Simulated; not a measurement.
# TiSi: how settings move the results, part 4 of 4

This session on TiSi sets out to relax the cell with several choices of functional.

DFT r2SCAN, scalar-relativistic, plane waves, PAW for the base; runs at other levels say so in their headings and inputs. The steps go on from the part before. Steps at another level of theory say so in their titles or inputs.

## Step 6: Relaxation, functional: r2SCAN

Contents of input.yaml:

```yaml
crystal:
  lattice:
    - [3.798949, 0.0, 0.0]
    - [0.0, 1.806697, 2.139481]
    - [0.0, -1.806697, 2.139481]
  atoms:
    - { symbol: Ti, position: [0.0, 0.044836, 0.044836] }
    - { symbol: Si, position: [0.5, 0.556664, 0.556664] }
basis:
  ecutwfc: 500
kpoints:
  mp_grid: { grid: [12, 16, 16] }
hamiltonian:
  xc: r2scan
scf:
  occupations: { method: gaussian, width: 0.1 }
output:
  forces: true
  stress: true
  eigenvalues: true
relax:
  adjacent_minimum: "off"
  f_tol: 0.01
  max_steps: 60
  cell: { stress_tol: 0.05 }
```

Command:

```console
> dft run input.yaml --threads 1 --pin off --max-ram 2560MiB --backend cpu --events-out ev --progress --plain --runs-dir out
```

The program printed:

```text
Warning: RAYON_NUM_THREADS=1 ignored (pool sized by the plan → 1); use --threads N
Engine: dft, aarch64-unknown-linux-gnu
Pseudopotentials: kind: paw
Pseudopotential: Ti, paw, valence charge 12, recommended cutoff 500 eV (meta_gga), Ti.paw
Pseudopotential: Si, paw, valence charge 4, recommended cutoff 500 eV (meta_gga), Si.paw
Functional definition: r2SCAN
  parameter k0 = 0.174
  parameter k1 = 0.065
  parameter a1 = 4.9479
  exchange = r2scan_x(k0 = k0, k1 = k1, a1 = a1)
  correlation = r2scan_c
Crystal: 2 atoms, lattice volume = 29.369 Å³
Basis set: ecut = 500 eV, 741 PW (Γ), exchange–correlation on 120×96×96 points (64 copies of the dense FFT grid, shifted against one another)
Bands: 12, of which v1, the nominal top of the filled ones, is band 8 counted from 1 (7 counted from 0)
Symmetry: 4 space group operations
Space group: Amm2 (ITA 38), of the structure as read, at distance tolerance 3.1e-5 Å
k-points: 511 of 3072 (time reversal used)
Non-local potential: Ti, projectors of the file, l = 0: 3, l = 1: 2, l = 2: 3, l = 3: 1
Non-local potential: Si, projectors of the file, l = 0: 2, l = 1: 2, l = 2: 2
PAW form: soft (Blöchl's): semilocal exchange-correlation on the pseudo side does not see the compensation charge
PAW frozen core: Ti, regenerated for the run's functional (the file was generated under x = pbe(κ = 0.804, μ = 0.2195149727645171), c = pbe(β = 0.06672455060314922))
PAW frozen core: Si, regenerated for the run's functional (the file was generated under x = pbe(κ = 0.804, μ = 0.2195149727645171), c = pbe(β = 0.06672455060314922))
PAW one-centre angular grid: Ti, 590 points (default); XC on 160 Gauss nodes
PAW one-centre angular grid: Si, 302 points (default); XC on 160 Gauss nodes
Initial density: superposition of atomic densities (neutral atoms: chi_scale 0, normalization atom), corrected by the library's trained network
Initial wavefunctions: pseudopotential atomic-orbital guess
Functional: x = r2scan, c = r2scan; τ floored in thin density (d = 2e-4 eV/Å³)
SCF iter   1: F=—  HF=-3144.463805 eV  |F-HF|=—  |Δ(HF+E_count)|=         —  Δρ=1.37e-2  dr2=5.36e-2  dr2_τ=2.13e-2  ethr=1.77e-3  ⟨swp⟩=5.0  Hψ=34930  notcnv=0
preconditioner: auto → none  [metal: Δε(μ)=0.004 eV  Ē_g=6.718 eV  σ=0.100 eV  W_gap=0.02  n_scr=6 (ndim 8)  ℏωp=19.4 eV  f_vac=0.000  D(μ)=1.27/eV (n_scr^D=6)  sad-step TF]
SCF iter   2: F=—  HF=-3144.501144 eV  |F-HF|=—  |Δ(HF+E_count)|=   3.73e-2  Δρ=4.25e-3  dr2=3.26e-3  dr2_τ=7.76e-4  ethr=3.35e-4  ⟨swp⟩=2.9  Hψ=15856  notcnv=0  defer=8
SCF iter   3: F=—  HF=-3144.501842 eV  |F-HF|=—  |Δ(HF+E_count)|=   6.98e-4  Δρ=1.92e-3  dr2=6.66e-4  dr2_τ=4.58e-5  ethr=2.04e-5  ⟨swp⟩=2.0  Hψ=8296  notcnv=0  defer=8
SCF iter   4: F=—  HF=-3144.502251 eV  |F-HF|=—  |Δ(HF+E_count)|=   4.10e-4  Δρ=7.52e-4  dr2=2.69e-4  dr2_τ=1.26e-5  ethr=4.16e-6  ⟨swp⟩=2.6  Hψ=9588  notcnv=0  defer=8
SCF iter   5: F=—  HF=-3144.502215 eV  |F-HF|=—  |Δ(HF+E_count)|=   3.62e-5  Δρ=1.23e-4  dr2=1.55e-6  dr2_τ=2.36e-7  ethr=1.68e-6  ⟨swp⟩=2.2  Hψ=7527  notcnv=0  defer=8
SCF iter   6: F=—  HF=-3144.502219 eV  |F-HF|=—  |Δ(HF+E_count)|=   4.43e-6  Δρ=1.58e-5  dr2=4.63e-8  dr2_τ=2.32e-9  ethr=6.25e-10  ⟨swp⟩=3.1  Hψ=24843  notcnv=0
SCF iter   7: F=-3144.502219 eV  HF=-3144.502219 eV  |F-HF|=1.36e-9  |Δ(HF+E_count)|=   7.29e-9  Δρ=3.80e-6  dr2=1.76e-9  dr2_τ=8.05e-11  ethr=2.89e-10  ⟨swp⟩=2.2  Hψ=19171  notcnv=0
SCF 1 converged in 7 iterations: F = -3144.502219 eV  dr2 = 1.76e-9
relax step   1: F+E_penalty+E_count = -3144.50221940 eV  Δ(F+E_penalty+E_count) = +0.000e0 eV  max|allowed force component| = 4.343e-2 eV/Å  Δτ_max = 0.0000 Å  P = -1.931 GPa  Ω = 29.369 Å³  (7 SCF iters, dr2 threshold 1.00e-7 eV, accepted)
Crystal: 2 atoms, lattice volume = 28.762 Å³
Basis set: ecut = 500 eV, 729 PW (Γ), exchange–correlation on 120×96×96 points (64 copies of the dense FFT grid, shifted against one another)
Initial density: handed on by an earlier stage of this run
Initial wavefunctions: those handed on with the density
iter 1 solved again at ethr=1.84e-5 eV; its pass at ethr=3.10e-3 eV (dr2=2.95e-3 eV) is discarded
SCF iter   1: F=—  HF=-3144.498719 eV  |F-HF|=—  |Δ(HF+E_count)|=         —  Δρ=2.81e-3  dr2=3.21e-3  dr2_τ=9.40e-3  ethr=1.84e-5  ⟨swp⟩=1.0  Hψ=41283  notcnv=0
preconditioner: auto → none  [metal: Δε(μ)=0.004 eV  Ē_g=6.713 eV  σ=0.100 eV  W_gap=0.02  n_scr=6 (ndim 8)  ℏωp=19.6 eV  f_vac=0.000  D(μ)=1.19/eV (n_scr^D=6)]
SCF iter   2: F=—  HF=-3144.510381 eV  |F-HF|=—  |Δ(HF+E_count)|=   1.17e-2  Δρ=2.38e-3  dr2=2.72e-3  dr2_τ=1.15e-4  ethr=1.84e-5  ⟨swp⟩=2.0  Hψ=9545  notcnv=0
SCF iter   3: F=—  HF=-3144.509878 eV  |F-HF|=—  |Δ(HF+E_count)|=   5.02e-4  Δρ=9.66e-4  dr2=1.45e-4  dr2_τ=1.12e-5  ethr=1.70e-5  ⟨swp⟩=2.1  Hψ=7484  notcnv=0
SCF iter   4: F=—  HF=-3144.509927 eV  |F-HF|=—  |Δ(HF+E_count)|=   4.87e-5  Δρ=4.24e-4  dr2=2.01e-5  dr2_τ=1.82e-6  ethr=9.05e-7  ⟨swp⟩=2.2  Hψ=7669  notcnv=0
SCF iter   5: F=—  HF=-3144.509946 eV  |F-HF|=—  |Δ(HF+E_count)|=   1.87e-5  Δρ=5.86e-5  dr2=3.28e-7  dr2_τ=1.83e-8  ethr=1.26e-7  ⟨swp⟩=2.9  Hψ=9761  notcnv=0
SCF iter   6: F=-3144.509946 eV  HF=-3144.509946 eV  |F-HF|=7.86e-9  |Δ(HF+E_count)|=   3.50e-7  Δρ=1.00e-5  dr2=9.70e-9  dr2_τ=7.08e-10  ethr=1.25e-9  ⟨swp⟩=5.0  Hψ=26835  notcnv=0
SCF 2 converged in 6 iterations: F = -3144.509946 eV  dr2 = 9.70e-9
relax step   2: F+E_penalty+E_count = -3144.50994600 eV  Δ(F+E_penalty+E_count) = -7.727e-3 eV  max|allowed force component| = 3.906e-2 eV/Å  Δτ_max = 0.0082 Å  P = +0.456 GPa  Ω = 28.762 Å³  energy of the carried Pulay correction = +2.060e-4 eV  (6 SCF iters, dr2 threshold 2.00e-7 eV, accepted)
Crystal: 2 atoms, lattice volume = 28.675 Å³
iter 1 solved again at ethr=8.12e-6 eV; its pass at ethr=3.10e-3 eV (dr2=1.30e-3 eV) is discarded
SCF iter   1: F=—  HF=-3144.507424 eV  |F-HF|=—  |Δ(HF+E_count)|=         —  Δρ=2.26e-3  dr2=1.37e-3  dr2_τ=6.12e-3  ethr=8.12e-6  ⟨swp⟩=1.5  Hψ=40403  notcnv=0
preconditioner: auto → none  [metal: Δε(μ)=0.006 eV  Ē_g=6.738 eV  σ=0.100 eV  W_gap=0.03  n_scr=6 (ndim 8)  ℏωp=19.6 eV  f_vac=0.000  D(μ)=1.13/eV (n_scr^D=6)]
SCF iter   2: F=—  HF=-3144.512022 eV  |F-HF|=—  |Δ(HF+E_count)|=   4.60e-3  Δρ=1.43e-3  dr2=8.10e-4  dr2_τ=3.77e-5  ethr=8.12e-6  ⟨swp⟩=2.0  Hψ=9781  notcnv=0
SCF iter   3: F=—  HF=-3144.511920 eV  |F-HF|=—  |Δ(HF+E_count)|=   1.02e-4  Δρ=8.03e-4  dr2=1.37e-4  dr2_τ=8.08e-6  ethr=5.06e-6  ⟨swp⟩=2.3  Hψ=8351  notcnv=0
SCF iter   4: F=—  HF=-3144.511930 eV  |F-HF|=—  |Δ(HF+E_count)|=   9.37e-6  Δρ=3.58e-4  dr2=1.58e-5  dr2_τ=8.78e-7  ethr=8.58e-7  ⟨swp⟩=2.0  Hψ=6922  notcnv=0
SCF iter   5: F=—  HF=-3144.511941 eV  |F-HF|=—  |Δ(HF+E_count)|=   1.08e-5  Δρ=7.12e-5  dr2=5.35e-7  dr2_τ=2.62e-8  ethr=9.86e-8  ⟨swp⟩=2.7  Hψ=9248  notcnv=0
SCF iter   6: F=-3144.511941 eV  HF=-3144.511941 eV  |F-HF|=1.20e-8  |Δ(HF+E_count)|=   4.97e-7  Δρ=1.19e-5  dr2=1.33e-8  dr2_τ=5.97e-10  ethr=1.25e-9  ⟨swp⟩=5.0  Hψ=26847  notcnv=0
SCF 3 converged in 6 iterations: F = -3144.511941 eV  dr2 = 1.33e-8
relax step   3: F+E_penalty+E_count = -3144.51194101 eV  Δ(F+E_penalty+E_count) = -1.995e-3 eV  max|allowed force component| = 1.888e-2 eV/Å  Δτ_max = 0.0093 Å  P = +0.502 GPa  Ω = 28.675 Å³  energy of the carried Pulay correction = +2.358e-4 eV  (6 SCF iters, dr2 threshold 2.00e-7 eV, accepted)
Crystal: 2 atoms, lattice volume = 28.761 Å³
iter 1 solved again at ethr=8.85e-7 eV; its pass at ethr=3.10e-3 eV (dr2=1.42e-4 eV) is discarded
SCF iter   1: F=—  HF=-3144.510885 eV  |F-HF|=—  |Δ(HF+E_count)|=         —  Δρ=9.70e-4  dr2=1.44e-4  dr2_τ=2.10e-3  ethr=8.85e-7  ⟨swp⟩=2.0  Hψ=40685  notcnv=0
preconditioner: auto → none  [metal: Δε(μ)=0.006 eV  Ē_g=6.728 eV  σ=0.100 eV  W_gap=0.03  n_scr=6 (ndim 8)  ℏωp=19.6 eV  f_vac=0.000  D(μ)=1.14/eV (n_scr^D=6)]
SCF iter   2: F=—  HF=-3144.512250 eV  |F-HF|=—  |Δ(HF+E_count)|=   1.37e-3  Δρ=4.10e-4  dr2=2.16e-5  dr2_τ=1.67e-6  ethr=8.85e-7  ⟨swp⟩=2.0  Hψ=10252  notcnv=0
SCF iter   3: F=—  HF=-3144.512266 eV  |F-HF|=—  |Δ(HF+E_count)|=   1.64e-5  Δρ=2.51e-4  dr2=2.15e-5  dr2_τ=9.84e-7  ethr=1.35e-7  ⟨swp⟩=2.3  Hψ=8795  notcnv=0
SCF iter   4: F=—  HF=-3144.512264 eV  |F-HF|=—  |Δ(HF+E_count)|=   1.85e-6  Δρ=1.14e-4  dr2=2.54e-6  dr2_τ=2.21e-7  ethr=1.35e-7  ⟨swp⟩=2.4  Hψ=8370  notcnv=0
SCF iter   5: F=-3144.512265 eV  HF=-3144.512265 eV  |F-HF|=4.03e-8  |Δ(HF+E_count)|=   7.47e-7  Δρ=2.95e-5  dr2=1.19e-7  dr2_τ=7.68e-9  ethr=1.25e-9  ⟨swp⟩=2.9  Hψ=22615  notcnv=0
SCF 4 converged in 5 iterations: F = -3144.512265 eV  dr2 = 1.19e-7
relax step   4: F+E_penalty+E_count = -3144.51226511 eV  Δ(F+E_penalty+E_count) = -3.241e-4 eV  max|allowed force component| = 4.238e-3 eV/Å  Δτ_max = 0.0059 Å  P = +0.009 GPa  Ω = 28.761 Å³  energy of the carried Pulay correction = +2.064e-4 eV  (5 SCF iters, dr2 threshold 2.00e-7 eV, accepted)
Initial wavefunctions: pseudopotential atomic-orbital guess (no wavefunctions were taken with the density)
iter 1 solved again at ethr=5.27e-8 eV; its pass at ethr=3.10e-3 eV (dr2=8.43e-6 eV) is discarded
SCF iter   1: F=—  HF=-3144.512086 eV  |F-HF|=—  |Δ(HF+E_count)|=         —  Δρ=6.54e-5  dr2=2.11e-7  dr2_τ=1.26e-6  ethr=5.27e-8  ⟨swp⟩=2.8  Hψ=49859  notcnv=0
preconditioner: auto → none  [metal: Δε(μ)=0.007 eV  Ē_g=6.730 eV  σ=0.100 eV  W_gap=0.04  n_scr=6 (ndim 8)  ℏωp=19.6 eV  f_vac=0.000  D(μ)=1.14/eV (n_scr^D=6)]
SCF iter   2: F=—  HF=-3144.512086 eV  |F-HF|=—  |Δ(HF+E_count)|=   1.10e-7  Δρ=3.55e-5  dr2=1.37e-7  dr2_τ=5.67e-8  ethr=1.32e-9  ⟨swp⟩=2.1  Hψ=9313  notcnv=0
SCF iter   3: F=—  HF=-3144.512087 eV  |F-HF|=—  |Δ(HF+E_count)|=   8.28e-8  Δρ=2.15e-5  dr2=9.94e-8  dr2_τ=1.40e-8  ethr=8.55e-10  ⟨swp⟩=2.5  Hψ=9021  notcnv=0
SCF iter   4: F=—  HF=-3144.512087 eV  |F-HF|=—  |Δ(HF+E_count)|=   1.61e-8  Δρ=1.91e-6  dr2=5.00e-10  dr2_τ=6.34e-11  ethr=6.22e-10  ⟨swp⟩=2.7  Hψ=8987  notcnv=0
SCF iter   5: F=—  HF=-3144.512087 eV  |F-HF|=—  |Δ(HF+E_count)|=  3.55e-10  Δρ=9.09e-7  dr2=7.00e-11  dr2_τ=9.37e-12  ethr=3.13e-12  ⟨swp⟩=2.5  Hψ=10028  notcnv=0
SCF iter   6: F=-3144.512087 eV  HF=-3144.512087 eV  |F-HF|=2.73e-12  |Δ(HF+E_count)|=  8.23e-11  Δρ=1.76e-7  dr2=2.47e-12  dr2_τ=6.54e-13  ethr=1.00e-12  ⟨swp⟩=5.4  Hψ=22858  notcnv=0
SCF 5 converged in 6 iterations: F = -3144.512087 eV  dr2 = 2.47e-12
relax step   5: F+E_penalty+E_count = -3144.51208660 eV  Δ(F+E_penalty+E_count) = +1.785e-4 eV  max|allowed force component| = 4.519e-3 eV/Å  Δτ_max = 0.0000 Å  P = +0.004 GPa  Ω = 28.761 Å³  stress off target by 4.09e-2 GPa  SCF on the basis re-selected at this cell (its energy is not comparable with the rows above)  (6 SCF iters)
basis re-selected at this cell: Δ(F+E_penalty+E_count) = +1.785e-4 eV, ΔP = -0.005 GPa vs the last step (what re-selecting the basis moved, of the pressure what is left beyond the Pulay correction that the steps carried, after the strain that the cell walked since its last selection, with what the two solves' SCF thresholds leave and, on support functions, any second-order correction that the steps lacked; it is no measure of the basis error at this ecutwfc). This SCF's stress stands 4.09e-2 GPa from its target on what of the cell is left free (relax.cell.stress_tol is 5.00e-2 GPa) and its largest allowed force component is 4.52e-3 eV/Å (relax.f_tol is 1.00e-2 eV/Å): within both
SCF converged after 6 iterations
Free energy (F): -3144.512087 eV
Harris-Foulkes:  -3144.512087 eV  (|F-HF|=2.73e-12)
Internal energy: -3144.506403 eV  (E = F + TS)
E sigma→0 (E₀):  -3144.509245 eV
Entropy (-TS):   -0.005684 eV (-2.842 meV/atom)
Fermi energy:    13.744971 eV
--- Per-component energies (eV) ---
  E_band       = -138.311361
  E_kinetic    = 317.761847
  E_local      = -948.883595  (includes V_loc(G=0)·N_el)
  E_nonlocal   = 32.290333
  E_hartree    = 409.508729
  E_xc         = -146.646881
  E_vxc        = -186.101951  (∫ρ·V_xc dr)
  E_paw        = -1576.857867  (= ΣΔE_a)
  E_vpaw       = -183.738890  (= ΣTr[D̂ρ^β])
  E_aug_tail   = 0.000103  (compensation charges beyond the density's cutoff)
  E_vtau       = 11.343363  (kinetic-family band-sum trace: ∫τ·v_τ [+ j·A + Jᵃ·Aᵃ] dr)
  E_ewald      = -1231.349182
  E_core_change = -0.329890  (= ΣΔE_core)
  E_smearing   = -0.005684  (= −TS)
  E_closure    = 0.000000  (closes the sum)
  Σ components = -3144.512087   (vs F -3144.512087, Δ=0.00e0)
--- Forces (eV/Å), atoms counted from 1 ---
  atom   1  Ti     0.00000000     0.00000000     0.00451439
  atom   2  Si    -0.00000000    -0.00000000    -0.00452427
  max |Σ_I F_I| component: 9.88e-6 eV/Å
--- Stress (GPa, compression-positive) ---
        0.040854       0.000000       0.000000
        0.000000      -0.034943       0.000000
        0.000000       0.000000       0.005567
  P = ⅓ Tr σ = 0.0038 GPa (0.038 kbar)
--- Band table (eV; the first three rows and the last of 511) ---
  k-point 0: bands = ["-45.3432", "-20.7147", "-20.2413", "-20.1388", "1.0946", "11.0681", "11.6392", "12.3294", "15.6157", "16.3151", "17.1267", "19.4060"]
  k-point 1: bands = ["-45.3401", "-20.7115", "-20.2540", "-20.1497", "1.1795", "11.1364", "11.5940", "12.3358", "15.6808", "16.3258", "17.0155", "18.8575"]
  k-point 2: bands = ["-45.3312", "-20.7025", "-20.3057", "-20.1648", "1.4324", "11.3198", "11.4678", "12.3080", "15.8570", "16.3740", "16.7410", "17.6137"]
  k-point 510: bands = ["-45.1819", "-20.7647", "-20.6862", "-20.5865", "8.5314", "9.6527", "9.9520", "10.7261", "16.0840", "16.2389", "16.5079", "18.0693"]
--- Relaxed structure (4 steps of the walk, 4 accepted, 1 SCFs on fresh bases) ---
  F+E_penalty+E_count = -3144.51208660 eV   max|allowed force component| = 4.519e-3 eV/Å   (the final SCF, on the basis selected at the relaxed cell)
  cell:  # Å, volume = 28.7610 Å³
    - [3.8127853825747464, -1.1488412219438617e-18, 5.4608353746791344e-18]
    - [2.5290535722094664e-18, 1.8165394141693496, 2.076286873410638]
    - [3.621781055080286e-18, -1.8165394141693496, 2.076286873410638]
  atoms:
    - { symbol: Ti, position: [-3.430384515685789e-19, 0.0503224017057948, 0.0503224017057948] }
    - { symbol: Si, position: [0.5, 0.5511775982942053, 0.5511775982942053] }
```

Wall time 4.2 min (1 thread of Arm Neoverse V1, shared host); peak memory 0.67 GiB.

The steps of the relaxation:

| step | energy from step 1 (eV/cell) | largest force component (eV/Å) | pressure (GPa) | volume (Å³) |
| --- | --- | --- | --- | --- |
| 1 | 0.0000 | 0.0434 | -1.93 | 29.37 |
| 2 | -0.0077 | 0.0391 | 0.46 | 28.76 |
| 3 | -0.0097 | 0.0189 | 0.50 | 28.68 |
| 4 | -0.0100 | 0.0042 | 0.01 | 28.76 |
| 5 | -0.0099 | 0.0045 | 0.00 | 28.76 |

Step 1 is the start. Step 5 repeats the geometry before it on a plane-wave basis chosen anew for that cell, so its energy need not be comparable with the rows above.

Lengths and angles in the start's conventional setting:

|  | before | after | change |
| --- | --- | --- | --- |
| a (Å) | 3.799 | 3.813 | +0.4 % |
| b (Å) | 3.613 | 3.633 | +0.5 % |
| c (Å) | 4.279 | 4.153 | -3.0 % |
| volume (Å³/atom) | 14.68 | 14.38 | -2.1 % |
| shortest distance (Å) | 2.622 | 2.633 | +0.4 % |
| space group (0.01 Å) | Amm2 | Cmmm | changed |

Forces and stress were held to the start's 4 operations: a distortion of lower symmetry was not tested.

This run gives -1572.2546 eV/atom at zero smearing, volume 14.38 Å³/atom and no gap on the mesh.

## Step 7: The sweep of the functional of a full relaxation side by side

Each run relaxed cell and atoms to zero pressure from the same start. Lengths are those of the conventional cell, space group Cmmm.

```
functional  a (Å)  b (Å)  c (Å)  volume (Å³/atom)  volume against the start  gap on the mesh (eV)  CPU time
       LDA  3.572  4.088  3.769             13.76                    -6.3 %                 metal   2.5 min
    PBEsol  3.606  4.132  3.793             14.13                    -3.8 %                 metal   2.2 min
       PBE  3.639  4.205  3.818             14.61                    -0.5 %                 metal   2.6 min
    r2SCAN  3.633  4.153  3.813             14.38                    -2.1 %                 metal   4.2 min
```

Times: CPU seconds on a shared machine, a rough guide.

## Step 8: Outcome

What follows sums up all 4 parts.

| quantity | value |
| --- | --- |
| relaxed volume by functional (Å³/atom) | LDA: 13.76; PBEsol: 14.13; PBE: 14.61; r2SCAN: 14.38 |

**Reading.** The relaxed volumes span 6.1 %, from LDA (smallest) to PBE (largest).
